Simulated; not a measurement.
# Ca: a listed cell, distorted in several ways

How do energy, forces, pressure and gap of Ca change under random distortions, other functionals? Each case is one self-consistent run.

Method: DFT PBEsol, scalar-relativistic, plane waves, PAW.

## (1) The system as given

It takes space group Pm-3m (No. 221, cubic). Conventional cell: a = 3.489 Å, b = 3.489 Å, c = 3.489 Å, α = 90.00°, β = 90.00°, γ = 90.00°. Ca (site symmetry m-3m) is surrounded by 6 Ca at 3.49 Å.

Coordinates:

```cif
data_structure
_symmetry_space_group_name_H-M 'P 1'
_symmetry_Int_Tables_number 1
_cell_length_a 3.4887
_cell_length_b 3.4887
_cell_length_c 3.4887
_cell_angle_alpha 90.000
_cell_angle_beta 90.000
_cell_angle_gamma 90.000
_cell_volume 42.46
loop_
_atom_site_label
_atom_site_type_symbol
_atom_site_fract_x
_atom_site_fract_y
_atom_site_fract_z
_atom_site_occupancy
Ca1 Ca 0.00000 0.00000 0.00000 1
```

The structure comes from the Materials Project (structure only).

## (2) Random moves and strain, cell strained

What differs from the listed cell: strain xx, yy, zz, yz, xz, xy = -2.4, +1.0, +0.2, +0.1, +0.1, -0.7 %.

The input, input.yaml:

```yaml
crystal:
  lattice:
    - [3.405556546, -0.0238624094, 0.0042212742]
    - [-0.0238624094, 3.5231242646, 0.0035235429]
    - [0.0042212742, 0.0035235429, 3.4973430943]
  atoms:
    - { symbol: Ca, position: [0.0, 0.0, 0.0] }
basis:
  ecutwfc: 420
kpoints:
  mp_grid: { grid: [12, 10, 10] }
hamiltonian:
  xc: pbesol
scf:
  occupations: { method: gaussian, width: 0.1 }
output:
  forces: true
  stress: true
  eigenvalues: true
```

Run with:

```console
$ dft run input.yaml --threads 1 --pin off --max-ram 1331MiB --backend cpu --events-out ev --progress --plain --runs-dir out
```

Output:

```text
Warning: RAYON_NUM_THREADS=1 ignored (pool sized by the plan → 1); use --threads N
Engine: dft, x86_64-unknown-linux-gnu
Pseudopotentials: kind: paw
Pseudopotential: Ca, paw, valence charge 10, recommended cutoff 420 eV (normal), Ca.paw
Functional definition: PBEsol
  exchange = pbesol_x
  correlation = pbesol_c
Crystal: 1 atoms, lattice volume = 41.960 Å³
Basis set: ecut = 420 eV, 813 PW (Γ), exchange–correlation on 48×48×48 points (8 copies of the dense FFT grid, shifted against one another)
Bands: 9, of which v1, the nominal top of the filled ones, is band 5 counted from 1 (4 counted from 0)
Symmetry: 2 space group operations
Space group: P-1 (ITA 2), of the structure as read, at distance tolerance 3.5e-5 Å
k-points: 604 of 1200
Non-local potential: Ca, projectors of the file, l = 0: 3, l = 1: 2, l = 2: 2
PAW form: soft (Blöchl's): semilocal exchange-correlation on the pseudo side does not see the compensation charge
PAW frozen core: Ca, regenerated for the run's functional, and the local potential with it (the file was generated under x = pbe(κ = 0.804, μ = 0.2195149727645171), c = pbe(β = 0.06672455060314922))
PAW one-centre angular grid: Ca, 110 points (default); XC on 64 Gauss nodes
Initial density: superposition of atomic densities (neutral atoms: chi_scale 0, normalization atom), corrected by the library's trained network
Initial wavefunctions: pseudopotential atomic-orbital guess
Functional: x = pbesol(κ = 0.804, μ = 0.12345679012345678), c = pbesol(β = 0.046)
SCF iter   1: F=—  HF=-1793.340620 eV  |F-HF|=—  |Δ(HF+E_count)|=         —  Δρ=2.62e-3  dr2=3.75e-3  ethr=1.77e-3  ⟨swp⟩=5.8  Hψ=44283  notcnv=0
preconditioner: auto → none  [metal: Δε(μ)=0.016 eV  Ē_g=3.362 eV  σ=0.100 eV  W_gap=0.09  n_scr=6 (ndim 8)  ℏωp=8.1 eV  f_vac=0.000  D(μ)=0.65/eV (n_scr^D=0)  sad-step TF]
SCF iter   2: F=—  HF=-1793.339925 eV  |F-HF|=—  |Δ(HF+E_count)|=   6.95e-4  Δρ=1.39e-3  dr2=1.30e-3  ethr=3.75e-5  ⟨swp⟩=1.2  Hψ=10749  notcnv=0
SCF iter   3: F=—  HF=-1793.339645 eV  |F-HF|=—  |Δ(HF+E_count)|=   2.80e-4  Δρ=1.57e-4  dr2=1.98e-5  ethr=1.30e-5  ⟨swp⟩=2.8  Hψ=7773  notcnv=0
SCF iter   4: F=—  HF=-1793.339626 eV  |F-HF|=—  |Δ(HF+E_count)|=   1.89e-5  Δρ=2.55e-5  dr2=6.12e-7  ethr=1.98e-7  ⟨swp⟩=2.0  Hψ=6177  notcnv=0
iter 5 did not close the SCF: its close was put off for the readings that it lacked (scf_convergence_deferred on its scf_iter line)
SCF iter   5: F=-1793.339625 eV  HF=-1793.339625 eV  |F-HF|=9.27e-10  |Δ(HF+E_count)|=   1.78e-7  Δρ=3.93e-6  dr2=7.91e-9  ethr=6.12e-9  ⟨swp⟩=1.8  Hψ=6424  notcnv=0
SCF iter   6: F=-1793.339625 eV  HF=-1793.339625 eV  |F-HF|=1.56e-10  |Δ(HF+E_count)|=  9.97e-10  Δρ=7.98e-7  dr2=3.12e-10  ethr=7.91e-11  ⟨swp⟩=1.3  Hψ=17150  notcnv=0
SCF 1 converged in 6 iterations: F = -1793.339625 eV  dr2 = 3.12e-10
SCF converged after 6 iterations
Free energy (F): -1793.339625 eV
Harris-Foulkes:  -1793.339625 eV  (|F-HF|=1.56e-10)
Internal energy: -1793.336396 eV  (E = F + TS)
E sigma→0 (E₀):  -1793.338011 eV
Entropy (-TS):   -0.003230 eV (-3.230 meV/atom)
Fermi energy:    4.838113 eV
--- Per-component energies (eV) ---
  E_band       = -176.423915
  E_kinetic    = 275.751357
  E_local      = -866.742362  (includes V_loc(G=0)·N_el)
  E_nonlocal   = 64.847467
  E_hartree    = 291.390425
  E_xc         = -134.258965
  E_vxc        = -168.222052  (∫ρ·V_xc dr)
  E_paw        = -836.754767  (= ΣΔE_a)
  E_vpaw       = -64.839505  (= ΣTr[D̂ρ^β])
  E_aug_tail   = -0.000006  (compensation charges beyond the density's cutoff)
  E_ewald      = -587.688338
  E_core_change = 0.118794  (= ΣΔE_core)
  E_smearing   = -0.003230  (= −TS)
  E_closure    = -0.000000  (closes the sum)
  Σ components = -1793.339625   (vs F -1793.339625, Δ=0.00e0)
--- Forces (eV/Å), atoms counted from 1 ---
  atom   1  Ca     0.00000000     0.00000000     0.00000000
  max |Σ_I F_I| component: 0.00e0 eV/Å
--- Stress (GPa, compression-positive) ---
        0.970604      -0.116688       0.020419
       -0.116688      -1.045011       0.017009
        0.020419       0.017009      -0.603397
  P = ⅓ Tr σ = -0.2259 GPa (-2.259 kbar)
--- Band table (eV; the first three rows and the last of 604) ---
  k-point 0: bands = ["-37.1673", "-18.1357", "-18.1304", "-18.1068", "0.9242", "5.6187", "5.6262", "8.9448", "9.0336"]
  k-point 1: bands = ["-37.1654", "-18.1521", "-18.1339", "-18.1050", "1.0665", "5.6571", "5.6707", "8.7782", "8.9124"]
  k-point 2: bands = ["-37.1606", "-18.2086", "-18.1291", "-18.1004", "1.4797", "5.7011", "5.7814", "8.4048", "8.5783"]
  k-point 603: bands = ["-37.1047", "-18.3352", "-18.2919", "-18.2810", "5.3932", "5.4472", "5.6273", "9.7252", "9.8621"]
```

Run time: 19 s. Hardware: 1 thread of an x86-64 CPU, shared host; peak memory 0.51 GiB.

## (3) Variant: ecutwfc 44.1 Ry, accuracy medium

Changes to input.yaml since step 2:

```diff
@@ -8,3 +8,3 @@
 basis:
-  ecutwfc: 420
+  ecutwfc: "44.1 Ry"
 kpoints:
@@ -17,3 +17,4 @@
   forces: true
+  eigenvalues: true
   stress: true
-  eigenvalues: true
+accuracy: medium
```

Run with:

```console
$ dft run input.yaml --threads 1 --pin off --max-ram 1331MiB --backend cpu --events-out ev --progress --plain --runs-dir out
```

Output:

```text
Warning: RAYON_NUM_THREADS=1 ignored (pool sized by the plan → 1); use --threads N
[... 6 set-up lines as earlier in the session ...]
Crystal: 1 atoms, lattice volume = 41.960 Å³
Basis set: ecut = 600.0110667240353 eV, 1371 PW (Γ), exchange–correlation on 60×60×60 points (8 copies of the dense FFT grid, shifted against one another)
Bands: 9, of which v1, the nominal top of the filled ones, is band 5 counted from 1 (4 counted from 0)
[... 2 set-up lines as earlier in the session ...]
k-points: 604 of 1200
[... 7 set-up lines as earlier in the session ...]
SCF iter   1: F=—  HF=-1793.340721 eV  |F-HF|=—  |Δ(HF+E_count)|=         —  Δρ=2.61e-3  dr2=3.70e-3  ethr=1.77e-3  ⟨swp⟩=5.8  Hψ=44518  notcnv=0
preconditioner: auto → none  [metal: Δε(μ)=0.017 eV  Ē_g=3.362 eV  σ=0.100 eV  W_gap=0.09  n_scr=6 (ndim 8)  ℏωp=8.1 eV  f_vac=0.000  D(μ)=0.65/eV (n_scr^D=0)  sad-step TF]
SCF iter   2: F=—  HF=-1793.339973 eV  |F-HF|=—  |Δ(HF+E_count)|=   7.48e-4  Δρ=1.39e-3  dr2=1.31e-3  ethr=3.70e-5  ⟨swp⟩=1.3  Hψ=10981  notcnv=0
SCF iter   3: F=—  HF=-1793.339687 eV  |F-HF|=—  |Δ(HF+E_count)|=   2.86e-4  Δρ=1.42e-4  dr2=1.43e-5  ethr=1.31e-5  ⟨swp⟩=2.8  Hψ=7800  notcnv=0
SCF iter   4: F=—  HF=-1793.339690 eV  |F-HF|=—  |Δ(HF+E_count)|=   2.24e-6  Δρ=1.97e-5  dr2=3.30e-7  ethr=1.43e-7  ⟨swp⟩=2.0  Hψ=6288  notcnv=0
iter 5 did not close the SCF: its close was put off for the readings that it lacked (scf_convergence_deferred on its scf_iter line)
SCF iter   5: F=-1793.339689 eV  HF=-1793.339689 eV  |F-HF|=2.98e-9  |Δ(HF+E_count)|=   8.35e-8  Δρ=3.61e-6  dr2=4.19e-9  ethr=3.30e-9  ⟨swp⟩=2.0  Hψ=7281  notcnv=0
SCF iter   6: F=-1793.339689 eV  HF=-1793.339689 eV  |F-HF|=2.91e-11  |Δ(HF+E_count)|=   3.87e-9  Δρ=6.16e-7  dr2=8.60e-11  ethr=4.19e-11  ⟨swp⟩=1.2  Hψ=17143  notcnv=0
SCF 1 converged in 6 iterations: F = -1793.339689 eV  dr2 = 8.60e-11
SCF converged after 6 iterations
Free energy (F): -1793.339689 eV
Harris-Foulkes:  -1793.339689 eV  (|F-HF|=2.91e-11)
Internal energy: -1793.336460 eV  (E = F + TS)
E sigma→0 (E₀):  -1793.338074 eV
Entropy (-TS):   -0.003230 eV (-3.230 meV/atom)
Fermi energy:    4.838110 eV
--- Per-component energies (eV) ---
  E_band       = -176.424231
  E_kinetic    = 275.750511
  E_local      = -866.742343  (includes V_loc(G=0)·N_el)
  E_nonlocal   = 64.848546
  E_hartree    = 291.390373
  E_xc         = -134.258488
  E_vxc        = -168.221461  (∫ρ·V_xc dr)
  E_paw        = -836.755512  (= ΣΔE_a)
  E_vpaw       = -64.840358  (= ΣTr[D̂ρ^β])
  E_aug_tail   = -0.000002  (compensation charges beyond the density's cutoff)
  E_ewald      = -587.688338
  E_core_change = 0.118794  (= ΣΔE_core)
  E_smearing   = -0.003230  (= −TS)
  E_closure    = -0.000000  (closes the sum)
  Σ components = -1793.339689   (vs F -1793.339689, Δ=0.00e0)
--- Forces (eV/Å), atoms counted from 1 ---
  atom   1  Ca     0.00000000     0.00000000     0.00000000
  max |Σ_I F_I| component: 0.00e0 eV/Å
--- Stress (GPa, compression-positive) ---
        0.970537      -0.116685       0.020420
       -0.116685      -1.044971       0.017012
        0.020420       0.017012      -0.603359
  P = ⅓ Tr σ = -0.2259 GPa (-2.259 kbar)
--- Band table (eV; the first three rows and the last of 604) ---
  k-point 0: bands = ["-37.1675", "-18.1357", "-18.1303", "-18.1068", "0.9242", "5.6188", "5.6262", "8.9447", "9.0335"]
  k-point 1: bands = ["-37.1656", "-18.1521", "-18.1339", "-18.1050", "1.0665", "5.6571", "5.6708", "8.7781", "8.9124"]
  k-point 2: bands = ["-37.1608", "-18.2085", "-18.1290", "-18.1004", "1.4796", "5.7011", "5.7814", "8.4047", "8.5782"]
  k-point 603: bands = ["-37.1049", "-18.3352", "-18.2919", "-18.2809", "5.3932", "5.4472", "5.6273", "9.7251", "9.8620"]
```

Wall time 34 s (1 thread of an x86-64 CPU, shared host); peak memory 0.65 GiB.

| run | ending | energy change | pressure (GPa) | gap (eV) | force (eV/Å) | cycles | time |
| --- | --- | --- | --- | --- | --- | --- | --- |
| step 2 | converged | 0 | -0.2 | 0.00 | 0.00 | 6 | 19 s |
| variant | converged | -0.1 meV/atom | -0.2 | 0.00 | 0.00 | 6 | 34 s |

Changing the cutoff and accuracy level leaves the energy as it was (-0.1 meV/atom). Cost: 34 s against 19 s.

## (4) A random distortion, cell strained

Against the listed cell: strain xx, yy, zz, yz, xz, xy = +0.3, +0.8, -1.2, +2.0, +0.4, -0.5 %.

The input, input.yaml:

```yaml
crystal:
  lattice:
    - [3.4994711747, -0.0161175923, 0.0154896341]
    - [-0.0161175923, 3.5163213848, 0.0697731268]
    - [0.0154896341, 0.0697731268, 3.4460249595]
  atoms:
    - { symbol: Ca, position: [0.0, 0.0, 0.0] }
basis:
  ecutwfc: 420
kpoints:
  mp_grid: { grid: [10, 10, 10] }
hamiltonian:
  xc: pbesol
scf:
  occupations: { method: gaussian, width: 0.1 }
output:
  forces: true
  stress: true
  eigenvalues: true
```

Run with:

```console
$ dft run input.yaml --threads 1 --pin off --max-ram 1331MiB --backend cpu --events-out ev --progress --plain --runs-dir out
```

Output:

```text
Warning: RAYON_NUM_THREADS=1 ignored (pool sized by the plan → 1); use --threads N
[... 6 set-up lines as earlier in the session ...]
Crystal: 1 atoms, lattice volume = 42.385 Å³
Basis set: ecut = 420 eV, 819 PW (Γ), exchange–correlation on 48×48×48 points (8 copies of the dense FFT grid, shifted against one another)
Bands: 9, of which v1, the nominal top of the filled ones, is band 5 counted from 1 (4 counted from 0)
[... 2 set-up lines as earlier in the session ...]
k-points: 504 of 1000
[... 7 set-up lines as earlier in the session ...]
SCF iter   1: F=—  HF=-1793.344984 eV  |F-HF|=—  |Δ(HF+E_count)|=         —  Δρ=2.71e-3  dr2=4.15e-3  ethr=1.77e-3  ⟨swp⟩=5.8  Hψ=36894  notcnv=0
preconditioner: auto → none  [metal: Δε(μ)=0.012 eV  Ē_g=3.339 eV  σ=0.100 eV  W_gap=0.07  n_scr=6 (ndim 8)  ℏωp=8.1 eV  f_vac=0.000  D(μ)=0.78/eV (n_scr^D=6)  sad-step TF]
SCF iter   2: F=—  HF=-1793.344308 eV  |F-HF|=—  |Δ(HF+E_count)|=   6.76e-4  Δρ=1.44e-3  dr2=1.45e-3  ethr=4.15e-5  ⟨swp⟩=1.1  Hψ=8789  notcnv=0
SCF iter   3: F=—  HF=-1793.344015 eV  |F-HF|=—  |Δ(HF+E_count)|=   2.93e-4  Δρ=1.71e-4  dr2=2.60e-5  ethr=1.45e-5  ⟨swp⟩=2.3  Hψ=5732  notcnv=0
SCF iter   4: F=—  HF=-1793.343994 eV  |F-HF|=—  |Δ(HF+E_count)|=   2.08e-5  Δρ=2.72e-5  dr2=5.67e-7  ethr=2.60e-7  ⟨swp⟩=2.5  Hψ=5914  notcnv=0
iter 5 did not close the SCF: its close was put off for the readings that it lacked (scf_convergence_deferred on its scf_iter line)
SCF iter   5: F=-1793.343994 eV  HF=-1793.343994 eV  |F-HF|=8.66e-9  |Δ(HF+E_count)|=   1.91e-7  Δρ=4.85e-6  dr2=1.51e-8  ethr=5.67e-9  ⟨swp⟩=2.6  Hψ=6942  notcnv=0
SCF iter   6: F=-1793.343994 eV  HF=-1793.343994 eV  |F-HF|=1.91e-11  |Δ(HF+E_count)|=   3.98e-9  Δρ=7.15e-7  dr2=1.66e-10  ethr=1.51e-10  ⟨swp⟩=1.8  Hψ=14760  notcnv=0
SCF 1 converged in 6 iterations: F = -1793.343994 eV  dr2 = 1.66e-10
SCF converged after 6 iterations
Free energy (F): -1793.343994 eV
Harris-Foulkes:  -1793.343994 eV  (|F-HF|=1.91e-11)
Internal energy: -1793.340160 eV  (E = F + TS)
E sigma→0 (E₀):  -1793.342077 eV
Entropy (-TS):   -0.003834 eV (-3.834 meV/atom)
Fermi energy:    4.770963 eV
--- Per-component energies (eV) ---
  E_band       = -177.252194
  E_kinetic    = 275.645597
  E_local      = -869.428664  (includes V_loc(G=0)·N_el)
  E_nonlocal   = 64.829801
  E_hartree    = 292.346667
  E_xc         = -134.212948
  E_vxc        = -168.159992  (∫ρ·V_xc dr)
  E_paw        = -836.748719  (= ΣΔE_a)
  E_vpaw       = -64.832537  (= ΣTr[D̂ρ^β])
  E_aug_tail   = -0.000006  (compensation charges beyond the density's cutoff)
  E_ewald      = -585.890683
  E_core_change = 0.118794  (= ΣΔE_core)
  E_smearing   = -0.003834  (= −TS)
  E_closure    = -0.000000  (closes the sum)
  Σ components = -1793.343994   (vs F -1793.343994, Δ=0.00e0)
--- Forces (eV/Å), atoms counted from 1 ---
  atom   1  Ca     0.00000000     0.00000000     0.00000000
  max |Σ_I F_I| component: 0.00e0 eV/Å
--- Stress (GPa, compression-positive) ---
       -0.622908      -0.080508       0.079110
       -0.080508      -0.872153       0.363824
        0.079110       0.363824       0.330846
  P = ⅓ Tr σ = -0.3881 GPa (-3.881 kbar)
--- Band table (eV; the first three rows and the last of 504) ---
  k-point 0: bands = ["-37.2541", "-18.2217", "-18.2177", "-18.2042", "0.8698", "5.5601", "5.5670", "8.8660", "8.9041"]
  k-point 1: bands = ["-37.2519", "-18.2290", "-18.2195", "-18.2156", "1.0174", "5.6089", "5.6200", "8.7277", "8.7588"]
  k-point 2: bands = ["-37.2461", "-18.2933", "-18.2140", "-18.2100", "1.4455", "5.6983", "5.7373", "8.3378", "8.3689"]
  k-point 503: bands = ["-37.1949", "-18.4067", "-18.3815", "-18.3701", "5.3128", "5.3989", "5.5751", "9.6368", "9.7178"]
```

Wall time 19 s (1 thread of an x86-64 CPU, shared host); peak memory 0.48 GiB.

(Continued in part 2 of 2.)
